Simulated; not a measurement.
# Al3Ni2: other elements on the same sites

Aim: put other elements on the sites of Al3Ni2 (Ni → Cu; Ni → Pt), relax each crystal within the symmetry of the start, and see how size, gap and stability follow.

Computed with an electronic-structure code (DFT PBE, scalar-relativistic, plane waves, PAW, unless a step's input says otherwise).

1 further run of the same task is left out (set aside as unsound or not needed).

## (1) The starting structure

It takes space group P-3m1 (No. 164, trigonal). The conventional cell has a = 4.043 Å, b = 4.043 Å, c = 4.905 Å, α = 90.00°, β = 90.00°, γ = 120.00°. Al (site symmetry -3m) is surrounded by 6 Ni at 2.44 Å. Al (site symmetry 3m) has 5 Ni at 2.45 to 2.54 Å and 3 Al at 2.75 Å as nearest neighbours. Ni (site symmetry 3m) is surrounded by 8 Al at 2.44 to 2.54 Å and 3 Ni at 2.74 Å.

Structure file:

```
CELL_PARAMETERS angstrom
4.04274 0.00000 0.00000
-2.02137 3.50112 0.00000
0.00000 0.00000 4.90537
ATOMIC_POSITIONS crystal
Al 0.00000 0.00000 0.00000
Al 0.33333 0.66667 0.64762
Al 0.66667 0.33333 0.35238
Ni 0.33333 0.66667 0.14658
Ni 0.66667 0.33333 0.85342
```

It goes back to an entry of the Materials Project, which need not be the stable form.

It is the result of an earlier relaxation at this level (volume 13.89 Å³/atom; gap on the mesh: none (metal)).

## (2) Ni → Cu: the starting cell

Al3Cu2 starts from the relaxed positions of Al3Ni2, with all lengths scaled by 1.017, a guess from tabulated radii.

## (3) Quick check of gap, pressure and forces (Al3Cu2)

File input.yaml:

```yaml
crystal:
  lattice:
    - [4.1128991272, 0.0, 0.0]
    - [-2.0564495636, 3.5618751274, 0.0]
    - [0.0, 0.0, 4.9904927901]
  atoms:
    - { symbol: Al, position: [0.0, 0.0, 0.0] }
    - { symbol: Al, position: [0.3333333333, 0.6666666667, 0.647616102] }
    - { symbol: Al, position: [0.6666666667, 0.3333333333, 0.352383898] }
    - { symbol: Cu, position: [0.3333333333, 0.6666666667, 0.1465844826] }
    - { symbol: Cu, position: [0.6666666667, 0.3333333333, 0.8534155174] }
basis:
  ecutwfc: 420
kpoints:
  mp_grid: { grid: [6, 6, 4] }
hamiltonian:
  xc: pbe
scf:
  occupations: { method: gaussian, width: 0.1 }
output:
  forces: true
  stress: true
  eigenvalues: true
```

Run with:

```bash
dft run input.yaml --threads 1 --pin off --max-ram 2560MiB --backend cpu --events-out ev --progress --plain --runs-dir out
```

Log, cut to the lines that bear on the results:

```text
[...]
SCF converged after 7 iterations
Free energy (F): -14863.609682 eV
[...]
E sigma→0 (E₀):  -14863.604574 eV
Entropy (-TS):   -0.010215 eV (-2.043 meV/atom)
Fermi energy:    11.258389 eV
[...]
--- Forces (eV/Å), atoms counted from 1 ---
  atom   1  Al     0.00000000    -0.00000000     0.00000000
  atom   2  Al    -0.00000000    -0.00000000    -0.20051732
  atom   3  Al     0.00000000     0.00000000     0.20051732
  atom   4  Cu     0.00000000    -0.00000000     0.46638260
  atom   5  Cu    -0.00000000     0.00000000    -0.46638260
[...]
--- Stress (GPa, compression-positive) ---
        2.504050      -0.000000       0.000000
        0.000000       2.504050       0.000000
        0.000000      -0.000000       3.413819
  P = ⅓ Tr σ = 2.8073 GPa (28.073 kbar)
--- Band table (eV; the first three rows and the last of 24) ---
[...]
```

Wall time 3.2 s (1 thread of Arm Neoverse V1, shared host); peak memory 0.34 GiB.

The probe gives pressure 2.8 GPa, largest force 0.47 eV/Å, gap on this mesh none (metal). By this gap the next run takes a mesh of 12×12×8.

## (4) Full relaxation (Al3Cu2)

Edit input.yaml of step 3 so:

```diff
@@ -14,3 +14,3 @@
 kpoints:
-  mp_grid: { grid: [6, 6, 4] }
+  mp_grid: { grid: [12, 12, 8] }
 hamiltonian:
@@ -23 +23,6 @@
   eigenvalues: true
+relax:
+  adjacent_minimum: "off"
+  f_tol: 0.01
+  max_steps: 60
+  cell: { stress_tol: 0.1 }
```

Run with:

```bash
dft run input.yaml --threads 1 --pin off --max-ram 2560MiB --backend cpu --events-out ev --progress --plain --runs-dir out
```

Log:

```text
Warning: RAYON_NUM_THREADS=1 ignored (pool sized by the plan → 1); use --threads N
Engine: dft, aarch64-unknown-linux-gnu
Pseudopotentials: kind: paw
Pseudopotential: Al, paw, valence charge 3, recommended cutoff 420 eV (normal), Al.paw
Pseudopotential: Cu, paw, valence charge 19, recommended cutoff 420 eV (normal), Cu.paw
Functional definition: PBE
  parameter kappa = 0.804
  parameter beta = 0.06672455060314922
  exchange = pbe_x(kappa = kappa, mu = beta*pi^2/3)
  correlation = pbe_c(beta = beta)
Crystal: 5 atoms, lattice volume = 73.109 Å³
Basis set: ecut = 420 eV, 1397 PW (Γ), exchange–correlation on 60×60×72 points (8 copies of the dense FFT grid, shifted against one another)
Bands: 29, of which v1, the nominal top of the filled ones, is band 24 counted from 1 (23 counted from 0)
Symmetry: 12 space group operations
Space group: P-3m1 (ITA 164), of the structure as read, at distance tolerance 4.2e-5 Å
k-points: 131 of 1152
Non-local potential: Al, projectors of the file, l = 0: 2, l = 1: 2, l = 2: 1
Non-local potential: Cu, projectors of the file, l = 0: 3, l = 1: 2, l = 2: 3, l = 3: 1
PAW form: soft (Blöchl's): semilocal exchange-correlation on the pseudo side does not see the compensation charge
PAW one-centre angular grid: Al, 110 points (default); XC on 64 Gauss nodes
PAW one-centre angular grid: Cu, 590 points (default); XC on 64 Gauss nodes
Initial density: superposition of atomic densities (neutral atoms: chi_scale 0, normalization atom), corrected by the library's trained network
Initial wavefunctions: pseudopotential atomic-orbital guess
Functional: x = pbe(κ = 0.804, μ = 0.2195149727645171), c = pbe(β = 0.06672455060314922)
SCF iter   1: F=—  HF=-14863.634694 eV  |F-HF|=—  |Δ(HF+E_count)|=         —  Δρ=2.78e-3  dr2=9.72e-3  ethr=1.77e-3  ⟨swp⟩=6.2  Hψ=16911  notcnv=0
preconditioner: auto → Kerker (q_TF=auto, 2.535 Å⁻¹)  [metal: Δε(μ)=0.032 eV  Ē_g=7.549 eV  σ=0.100 eV  W_gap=0.18  n_scr=22 (ndim 8)  ℏωp=24.2 eV  f_vac=0.000  D(μ)=1.49/eV (n_scr^D=8)]
SCF iter   2: F=—  HF=-14863.633656 eV  |F-HF|=—  |Δ(HF+E_count)|=   1.04e-3  Δρ=1.52e-3  dr2=4.21e-3  ethr=2.07e-5  ⟨swp⟩=1.7  Hψ=5039  notcnv=0
SCF iter   3: F=—  HF=-14863.632861 eV  |F-HF|=—  |Δ(HF+E_count)|=   7.95e-4  Δρ=9.58e-4  dr2=1.06e-3  ethr=8.95e-6  ⟨swp⟩=2.6  Hψ=5671  notcnv=0
SCF iter   4: F=—  HF=-14863.632648 eV  |F-HF|=—  |Δ(HF+E_count)|=   2.13e-4  Δρ=5.16e-4  dr2=1.61e-4  ethr=2.25e-6  ⟨swp⟩=2.0  Hψ=5145  notcnv=0  defer=2
SCF iter   5: F=—  HF=-14863.632643 eV  |F-HF|=—  |Δ(HF+E_count)|=   5.40e-6  Δρ=2.36e-4  dr2=2.35e-5  ethr=3.42e-7  ⟨swp⟩=2.0  Hψ=5508  notcnv=0  defer=1
SCF iter   6: F=—  HF=-14863.632650 eV  |F-HF|=—  |Δ(HF+E_count)|=   6.75e-6  Δρ=8.87e-5  dr2=4.24e-6  ethr=5.01e-8  ⟨swp⟩=2.0  Hψ=4850  notcnv=0  defer=1
SCF iter   7: F=—  HF=-14863.632651 eV  |F-HF|=—  |Δ(HF+E_count)|=   1.29e-6  Δρ=1.30e-5  dr2=1.64e-7  ethr=9.03e-9  ⟨swp⟩=2.2  Hψ=5417  notcnv=0  defer=1
SCF iter   8: F=-14863.632651 eV  HF=-14863.632651 eV  |F-HF|=7.45e-9  |Δ(HF+E_count)|=   6.28e-8  Δρ=5.67e-6  dr2=1.91e-8  ethr=2.13e-10  ⟨swp⟩=7.4  Hψ=15415  notcnv=0
SCF 1 converged in 8 iterations: F = -14863.632651 eV  dr2 = 1.91e-8
relax step   1: F+E_penalty+E_count = -14863.63265103 eV  Δ(F+E_penalty+E_count) = +0.000e0 eV  max|allowed force component| = 4.776e-1 eV/Å  Δτ_max = 0.0000 Å  P = +2.776 GPa  Ω = 73.109 Å³  (8 SCF iters, dr2 threshold 1.00e-7 eV, accepted)
Crystal: 5 atoms, lattice volume = 74.227 Å³
Basis set: ecut = 420 eV, 1433 PW (Γ), exchange–correlation on 60×60×72 points (8 copies of the dense FFT grid, shifted against one another)
Initial density: handed on by an earlier stage of this run
Initial wavefunctions: those handed on with the density
iter 1 solved again at ethr=4.29e-5 eV; its pass at ethr=3.10e-3 eV (dr2=2.02e-2 eV) is discarded
SCF iter   1: F=—  HF=-14863.666111 eV  |F-HF|=—  |Δ(HF+E_count)|=         —  Δρ=6.29e-3  dr2=2.01e-2  ethr=4.29e-5  ⟨swp⟩=1.0  Hψ=18929  notcnv=0
preconditioner: auto → Kerker (q_TF=auto, 2.528 Å⁻¹)  [metal: Δε(μ)=0.011 eV  Ē_g=7.518 eV  σ=0.100 eV  W_gap=0.06  n_scr=22 (ndim 8)  ℏωp=24.0 eV  f_vac=0.000  D(μ)=1.56/eV (n_scr^D=8)]
SCF iter   2: F=—  HF=-14863.662280 eV  |F-HF|=—  |Δ(HF+E_count)|=   3.83e-3  Δρ=1.85e-3  dr2=1.54e-3  ethr=4.27e-5  ⟨swp⟩=2.0  Hψ=4846  notcnv=0
SCF iter   3: F=—  HF=-14863.661507 eV  |F-HF|=—  |Δ(HF+E_count)|=   7.73e-4  Δρ=1.16e-3  dr2=8.34e-4  ethr=3.28e-6  ⟨swp⟩=2.2  Hψ=5944  notcnv=0
SCF iter   4: F=—  HF=-14863.661332 eV  |F-HF|=—  |Δ(HF+E_count)|=   1.75e-4  Δρ=2.70e-4  dr2=4.75e-5  ethr=1.78e-6  ⟨swp⟩=2.7  Hψ=6778  notcnv=0
SCF iter   5: F=—  HF=-14863.661339 eV  |F-HF|=—  |Δ(HF+E_count)|=   7.16e-6  Δρ=4.27e-5  dr2=3.04e-6  ethr=1.01e-7  ⟨swp⟩=2.3  Hψ=5901  notcnv=0
SCF iter   6: F=—  HF=-14863.661339 eV  |F-HF|=—  |Δ(HF+E_count)|=   5.36e-8  Δρ=1.40e-5  dr2=5.95e-7  ethr=1.06e-9  ⟨swp⟩=5.4  Hψ=16183  notcnv=0
SCF iter   7: F=-14863.661339 eV  HF=-14863.661339 eV  |F-HF|=9.78e-9  |Δ(HF+E_count)|=   1.59e-7  Δρ=4.18e-6  dr2=3.00e-8  ethr=1.06e-9  ⟨swp⟩=4.2  Hψ=12706  notcnv=0
SCF 2 converged in 7 iterations: F = -14863.661339 eV  dr2 = 3.00e-8
relax step   2: F+E_penalty+E_count = -14863.66133922 eV  Δ(F+E_penalty+E_count) = -2.869e-2 eV  max|allowed force component| = 2.954e-1 eV/Å  Δτ_max = 0.0200 Å  P = +1.008 GPa  Ω = 74.227 Å³  energy of the carried Pulay correction = -5.036e-4 eV  (7 SCF iters, dr2 threshold 5.00e-7 eV, accepted)
Crystal: 5 atoms, lattice volume = 74.897 Å³
Basis set: ecut = 420 eV, 1439 PW (Γ), exchange–correlation on 60×60×72 points (8 copies of the dense FFT grid, shifted against one another)
iter 1 solved again at ethr=2.82e-5 eV; its pass at ethr=3.10e-3 eV (dr2=1.33e-2 eV) is discarded
SCF iter   1: F=—  HF=-14863.680608 eV  |F-HF|=—  |Δ(HF+E_count)|=         —  Δρ=5.72e-3  dr2=1.31e-2  ethr=2.82e-5  ⟨swp⟩=1.0  Hψ=18845  notcnv=0
preconditioner: auto → Kerker (q_TF=auto, 2.524 Å⁻¹)  [metal: Δε(μ)=0.008 eV  Ē_g=7.430 eV  σ=0.100 eV  W_gap=0.05  n_scr=22 (ndim 8)  ℏωp=23.9 eV  f_vac=0.000  D(μ)=1.54/eV (n_scr^D=8)]
SCF iter   2: F=—  HF=-14863.676316 eV  |F-HF|=—  |Δ(HF+E_count)|=   4.29e-3  Δρ=2.90e-3  dr2=3.38e-3  ethr=2.80e-5  ⟨swp⟩=2.0  Hψ=6114  notcnv=0
SCF iter   3: F=—  HF=-14863.674975 eV  |F-HF|=—  |Δ(HF+E_count)|=   1.34e-3  Δρ=1.35e-3  dr2=8.89e-4  ethr=7.18e-6  ⟨swp⟩=2.0  Hψ=6562  notcnv=0
SCF iter   4: F=—  HF=-14863.674747 eV  |F-HF|=—  |Δ(HF+E_count)|=   2.28e-4  Δρ=2.67e-4  dr2=7.70e-5  ethr=1.89e-6  ⟨swp⟩=2.2  Hψ=5798  notcnv=0
SCF iter   5: F=—  HF=-14863.674734 eV  |F-HF|=—  |Δ(HF+E_count)|=   1.36e-5  Δρ=3.99e-5  dr2=3.36e-6  ethr=1.64e-7  ⟨swp⟩=2.0  Hψ=5153  notcnv=0
SCF iter   6: F=-14863.674733 eV  HF=-14863.674733 eV  |F-HF|=2.58e-7  |Δ(HF+E_count)|=   4.58e-7  Δρ=1.34e-5  dr2=3.62e-7  ethr=1.06e-9  ⟨swp⟩=5.6  Hψ=16282  notcnv=0
SCF 3 converged in 6 iterations: F = -14863.674733 eV  dr2 = 3.62e-7
relax step   3: F+E_penalty+E_count = -14863.67473289 eV  Δ(F+E_penalty+E_count) = -1.339e-2 eV  max|allowed force component| = 4.245e-2 eV/Å  Δτ_max = 0.0348 Å  P = +0.014 GPa  Ω = 74.897 Å³  energy of the carried Pulay correction = -8.016e-4 eV  (6 SCF iters, dr2 threshold 5.00e-7 eV, accepted)
Crystal: 5 atoms, lattice volume = 74.926 Å³
iter 1 solved again at ethr=1.69e-6 eV; its pass at ethr=3.10e-3 eV (dr2=7.92e-4 eV) is discarded
SCF iter   1: F=—  HF=-14863.675788 eV  |F-HF|=—  |Δ(HF+E_count)|=         —  Δρ=1.39e-3  dr2=8.11e-4  ethr=1.69e-6  ⟨swp⟩=2.9  Hψ=19246  notcnv=0
preconditioner: auto → Kerker (q_TF=auto, 2.524 Å⁻¹)  [metal: Δε(μ)=0.011 eV  Ē_g=7.415 eV  σ=0.100 eV  W_gap=0.06  n_scr=22 (ndim 8)  ℏωp=23.9 eV  f_vac=0.000  D(μ)=1.57/eV (n_scr^D=8)]
SCF iter   2: F=—  HF=-14863.675503 eV  |F-HF|=—  |Δ(HF+E_count)|=   2.84e-4  Δρ=7.56e-4  dr2=2.53e-4  ethr=1.69e-6  ⟨swp⟩=1.0  Hψ=3799  notcnv=0
SCF iter   3: F=—  HF=-14863.675388 eV  |F-HF|=—  |Δ(HF+E_count)|=   1.15e-4  Δρ=7.87e-5  dr2=3.97e-6  ethr=5.39e-7  ⟨swp⟩=2.0  Hψ=6522  notcnv=0
SCF iter   4: F=—  HF=-14863.675381 eV  |F-HF|=—  |Δ(HF+E_count)|=   7.35e-6  Δρ=5.93e-5  dr2=1.66e-6  ethr=8.45e-9  ⟨swp⟩=2.2  Hψ=5912  notcnv=0
iter 5 did not close the SCF: its close was put off for the readings that it lacked (scf_convergence_deferred on its scf_iter line)
SCF iter   5: F=-14863.675380 eV  HF=-14863.675380 eV  |F-HF|=6.83e-8  |Δ(HF+E_count)|=   4.49e-7  Δρ=8.65e-6  dr2=1.06e-7  ethr=3.52e-9  ⟨swp⟩=2.0  Hψ=5512  notcnv=0
SCF iter   6: F=-14863.675380 eV  HF=-14863.675380 eV  |F-HF|=1.08e-9  |Δ(HF+E_count)|=   2.17e-8  Δρ=1.82e-6  dr2=3.44e-9  ethr=2.25e-10  ⟨swp⟩=2.1  Hψ=13142  notcnv=0
SCF 4 converged in 6 iterations: F = -14863.675380 eV  dr2 = 3.44e-9
relax step   4: F+E_penalty+E_count = -14863.67538015 eV  Δ(F+E_penalty+E_count) = -6.473e-4 eV  max|allowed force component| = 5.947e-3 eV/Å  Δτ_max = 0.0090 Å  P = -0.020 GPa  Ω = 74.926 Å³  energy of the carried Pulay correction = -8.143e-4 eV  (6 SCF iters, dr2 threshold 1.58e-7 eV, accepted)
Initial wavefunctions: pseudopotential atomic-orbital guess (no wavefunctions were taken with the density)
iter 1 solved again at ethr=1.15e-7 eV; its pass at ethr=3.10e-3 eV (dr2=5.41e-5 eV) is discarded
SCF iter   1: F=—  HF=-14863.675703 eV  |F-HF|=—  |Δ(HF+E_count)|=         —  Δρ=3.88e-4  dr2=2.46e-6  ethr=1.15e-7  ⟨swp⟩=3.0  Hψ=26463  notcnv=0
preconditioner: auto → Kerker (q_TF=auto, 2.524 Å⁻¹)  [metal: Δε(μ)=0.011 eV  Ē_g=7.416 eV  σ=0.100 eV  W_gap=0.06  n_scr=22 (ndim 8)  ℏωp=23.9 eV  f_vac=0.000  D(μ)=1.57/eV (n_scr^D=8)]
SCF iter   2: F=—  HF=-14863.676080 eV  |F-HF|=—  |Δ(HF+E_count)|=   3.77e-4  Δρ=1.97e-4  dr2=6.67e-7  ethr=5.23e-9  ⟨swp⟩=2.0  Hψ=5632  notcnv=0
SCF iter   3: F=—  HF=-14863.676214 eV  |F-HF|=—  |Δ(HF+E_count)|=   1.34e-4  Δρ=1.71e-5  dr2=7.51e-8  ethr=1.42e-9  ⟨swp⟩=2.5  Hψ=5727  notcnv=0
SCF iter   4: F=—  HF=-14863.676214 eV  |F-HF|=—  |Δ(HF+E_count)|=   3.19e-7  Δρ=1.68e-6  dr2=2.57e-9  ethr=1.60e-10  ⟨swp⟩=2.1  Hψ=5657  notcnv=0
SCF iter   5: F=—  HF=-14863.676214 eV  |F-HF|=—  |Δ(HF+E_count)|=  1.44e-10  Δρ=6.76e-7  dr2=7.37e-10  ethr=5.47e-12  ⟨swp⟩=2.7  Hψ=5696  notcnv=0
SCF iter   6: F=—  HF=-14863.676214 eV  |F-HF|=—  |Δ(HF+E_count)|=  4.18e-11  Δρ=4.57e-7  dr2=2.17e-10  ethr=1.57e-12  ⟨swp⟩=2.4  Hψ=5693  notcnv=0
SCF iter   7: F=-14863.676214 eV  HF=-14863.676214 eV  |F-HF|=1.27e-11  |Δ(HF+E_count)|=  6.18e-11  Δρ=1.56e-7  dr2=4.73e-11  ethr=1.00e-12  ⟨swp⟩=4.1  Hψ=11275  notcnv=0
SCF 5 converged in 7 iterations: F = -14863.676214 eV  dr2 = 4.73e-11
relax step   5: F+E_penalty+E_count = -14863.67621439 eV  Δ(F+E_penalty+E_count) = -8.342e-4 eV  max|allowed force component| = 6.002e-3 eV/Å  Δτ_max = 0.0000 Å  P = -0.012 GPa  Ω = 74.926 Å³  stress off target by 6.03e-2 GPa  SCF on the basis re-selected at this cell (its energy is not comparable with the rows above)  (7 SCF iters)
basis re-selected at this cell: Δ(F+E_penalty+E_count) = -8.342e-4 eV, ΔP = +0.008 GPa vs the last step (what re-selecting the basis moved, of the pressure what is left beyond the Pulay correction that the steps carried, after the strain that the cell walked since its last selection, with what the two solves' SCF thresholds leave and, on support functions, any second-order correction that the steps lacked; it is no measure of the basis error at this ecutwfc). This SCF's stress stands 6.03e-2 GPa from its target on what of the cell is left free (relax.cell.stress_tol is 1.00e-1 GPa) and its largest allowed force component is 6.00e-3 eV/Å (relax.f_tol is 1.00e-2 eV/Å): within both
SCF converged after 7 iterations
Free energy (F): -14863.676214 eV
Harris-Foulkes:  -14863.676214 eV  (|F-HF|=1.27e-11)
Internal energy: -14863.668371 eV  (E = F + TS)
E sigma→0 (E₀):  -14863.672292 eV
Entropy (-TS):   -0.007844 eV (-1.569 meV/atom)
Fermi energy:    10.881528 eV
--- Per-component energies (eV) ---
  E_band       = -946.295804
  E_kinetic    = 669.036735
  E_local      = -11706.714476  (includes V_loc(G=0)·N_el)
  E_nonlocal   = 799.169619
  E_hartree    = 5255.798118
  E_xc         = -300.219186
  E_vxc        = -320.651205  (∫ρ·V_xc dr)
  E_paw        = -4719.045906  (= ΣΔE_a)
  E_vpaw       = -898.733522  (= ΣTr[D̂ρ^β])
  E_aug_tail   = 0.000534  (compensation charges beyond the density's cutoff)
  E_ewald      = -4861.693809
  E_smearing   = -0.007844  (= −TS)
  E_closure    = -0.000000  (closes the sum)
  Σ components = -14863.676214   (vs F -14863.676214, Δ=0.00e0)
--- Forces (eV/Å), atoms counted from 1 ---
  atom   1  Al     0.00000000     0.00000000     0.00000000
  atom   2  Al     0.00000000     0.00000000     0.00600189
  atom   3  Al     0.00000000    -0.00000000    -0.00600189
  atom   4  Cu     0.00000000     0.00000000     0.00324333
  atom   5  Cu     0.00000000    -0.00000000    -0.00324333
  max |Σ_I F_I| component: 4.63e-18 eV/Å
--- Stress (GPa, compression-positive) ---
       -0.048207       0.000000      -0.000000
        0.000000      -0.048207      -0.000000
       -0.000000      -0.000000       0.060327
  P = ⅓ Tr σ = -0.0120 GPa (-0.120 kbar)
--- Band table (eV; the first three rows and the last of 131) ---
  k-point 0: bands = ["-103.2917", "-103.2906", "-60.6561", "-60.6511", "-60.6444", "-60.6444", "-60.6387", "-60.6387", "-0.1454", "4.6393", "5.1225", "5.7378", "5.7378", "6.0898", "6.0898", "6.5526", "6.5526", "6.9239", "6.9239", "7.3591", "7.3773", "10.7168", "10.7168", "12.2112", "12.2112", "13.2196", "13.6272", "16.0855", "16.1010"]
  k-point 1: bands = ["-103.2917", "-103.2906", "-60.6561", "-60.6511", "-60.6444", "-60.6444", "-60.6387", "-60.6387", "-0.0581", "4.0476", "5.3750", "5.7246", "5.7246", "6.0818", "6.0818", "6.5736", "6.5736", "6.8901", "6.9238", "6.9238", "8.3593", "10.8162", "10.8162", "12.2616", "12.2616", "13.2390", "13.6803", "15.2996", "15.2996"]
  k-point 2: bands = ["-103.2917", "-103.2906", "-60.6561", "-60.6512", "-60.6444", "-60.6444", "-60.6387", "-60.6387", "0.1977", "3.1413", "5.5583", "5.6952", "5.6952", "6.0611", "6.0611", "6.6289", "6.6289", "6.7152", "6.9178", "6.9178", "9.7659", "11.1079", "11.1079", "12.3967", "12.3967", "13.2959", "13.8275", "14.2739", "14.2739"]
  k-point 130: bands = ["-103.2912", "-103.2912", "-60.6545", "-60.6545", "-60.6452", "-60.6407", "-60.6407", "-60.6380", "4.2184", "4.3738", "4.3738", "4.7343", "4.7343", "5.6186", "6.2715", "6.2715", "6.3046", "6.6395", "6.8911", "6.8911", "7.1734", "7.2236", "7.2236", "8.5473", "15.5087", "15.9178", "15.9178", "16.8324", "16.8324"]
--- Relaxed structure (4 steps of the walk, 4 accepted, 1 SCFs on fresh bases) ---
  F+E_penalty+E_count = -14863.67621439 eV   max|allowed force component| = 6.002e-3 eV/Å   (the final SCF, on the basis selected at the relaxed cell)
  cell:  # Å, volume = 74.9258 Å³
    - [4.144273447933761, 1.262914330341804e-34, 8.974987442410177e-18]
    - [-2.0721367239668806, 3.589046086139964, -4.487493721205089e-18]
    - [1.08900337054496e-17, -2.2985847689650204e-34, 5.037371253667449]
  atoms:
    - { symbol: Al, position: [-1.0212375821773815e-34, -9.011779261917454e-36, 1.447199223647694e-35] }
    - { symbol: Al, position: [0.33333333333333326, 0.6666666666666665, 0.6485113084188316] }
    - { symbol: Al, position: [0.6666666666666666, 0.33333333333333326, 0.3514886915811682] }
    - { symbol: Cu, position: [0.33333333333333326, 0.6666666666666665, 0.15936906564041137] }
    - { symbol: Cu, position: [0.6666666666666666, 0.33333333333333326, 0.8406309343595885] }
```

It took 85 s on 1 thread of Arm Neoverse V1, shared host; peak memory 0.5 GiB.

Relaxation path:

```csv
step,E - E(step 1) (eV/cell),largest force component (eV/Å),pressure (GPa),volume (Å³)
1,0.0000,0.4776,2.78,73.11
2,-0.0287,0.2954,1.01,74.23
3,-0.0421,0.0425,0.01,74.90
4,-0.0427,0.0059,-0.02,74.93
5,-0.0436,0.0060,-0.01,74.93
```

Step 1 is the start. Step 5 repeats the geometry before it on a plane-wave basis chosen anew for that cell, so its energy need not be comparable with the rows above.

|  | before | after | change |
| --- | --- | --- | --- |
| a (Å) | 4.113 | 4.144 | +0.8 % |
| b (Å) | 4.113 | 4.144 | +0.8 % |
| c (Å) | 4.990 | 5.037 | +0.9 % |
| volume (Å³/atom) | 14.62 | 14.99 | +2.5 % |
| shortest distance (Å) | 2.485 | 2.464 | -0.8 % |
| space group (0.01 Å) | P-3m1 | P-3m1 | same |

The run keeps the 12 symmetry operations of the start, so it could not have lowered the symmetry.

## (5) The same system, input altered

File input.yaml:

```yaml
crystal:
  lattice:
    - [4.1442734479, 0.0, 0.0]
    - [-2.072136724, 3.5890460861, 0.0]
    - [0.0, 0.0, 5.0373712537]
  atoms:
    - { symbol: Al, position: [0.0, 0.0, 0.0] }
    - { symbol: Al, position: [0.3333333333, 0.6666666667, 0.6485113084] }
    - { symbol: Al, position: [0.6666666667, 0.3333333333, 0.3514886916] }
    - { symbol: Cu, position: [0.3333333333, 0.6666666667, 0.1593690656] }
    - { symbol: Cu, position: [0.6666666667, 0.3333333333, 0.8406309344] }
basis:
  ecutwfc: 420
kpoints:
  mp_grid: { grid: [12, 12, 8] }
hamiltonian:
  xc: pbe
scf:
  occupations: { method: fermi_dirac, width: 1.0 }
  max_iter: 75
output:
  forces: true
  eigenvalues: true
  stress: true
```

Run with:

```bash
dft run input.yaml --threads 1 --pin off --max-ram 2560MiB --backend cpu --events-out ev --progress --plain --runs-dir out
```

Log, cut to the lines that bear on the results:

```text
Warning: RAYON_NUM_THREADS=1 ignored (pool sized by the plan → 1); use --threads N
band count auto-derived: 42 (N_el = 47.0; filled up to band 24; 29 by the electrons, moments and atoms)
[...]
Pseudopotentials: kind: paw
Pseudopotential: Al, paw, valence charge 3, recommended cutoff 420 eV (normal), Al.paw
Pseudopotential: Cu, paw, valence charge 19, recommended cutoff 420 eV (normal), Cu.paw
Functional definition: PBE
[...]
Crystal: 5 atoms, lattice volume = 74.926 Å³
[...]
  atom   2  Al     0.00000000    -0.00000000    -0.03765839
  atom   3  Al    -0.00000000     0.00000000     0.03765839
  atom   4  Cu     0.00000000    -0.00000000    -0.03554989
  atom   5  Cu    -0.00000000     0.00000000     0.03554989
[...]
--- Stress (GPa, compression-positive) ---
        7.207545       0.000000       0.000000
        0.000000       7.207545       0.000000
       -0.000000       0.000000       8.539079
  P = ⅓ Tr σ = 7.6514 GPa (76.514 kbar)
--- Band table (eV; the first three rows and the last of 131) ---
[...]
```

Wall time 22 s (1 thread of Arm Neoverse V1, shared host); peak memory 0.53 GiB.

## (6) A look at that input

The program finished normally. Convergence says nothing about whether the input makes sense.

Look at the input: scf.occupations.method is fermi_dirac; scf.occupations.width is 1.0. The width is far wider than usual, so occupations near the Fermi level are blurred and the entropy term grows. A Fermi-Dirac width of 1 eV is an electron temperature of 11600 K.

The way back: set scf.occupations.method to gaussian and scf.occupations.width to 0.1.

```csv
run,ending,energy change,pressure (GPa),gap (eV),force (eV/Å),cycles,time
step 4,converged,0,0.0,0.00,0.01,-,85 s
altered,converged,+91.6 meV/atom (σ→0),7.7,0.00,0.04,8,22 s
```

Changing the smearing moves the energy by +91.6 meV/atom (σ→0 values), and the pressure goes from 0.0 to 7.7 GPa and the largest force goes from 0.01 to 0.04 eV/Å.

## (7) Swap Ni → Pt

Al3Pt2 starts from the relaxed positions of Al3Ni2, with all lengths scaled by 1.026, a guess from tabulated radii.

(Part 1 of 3 ends here.)
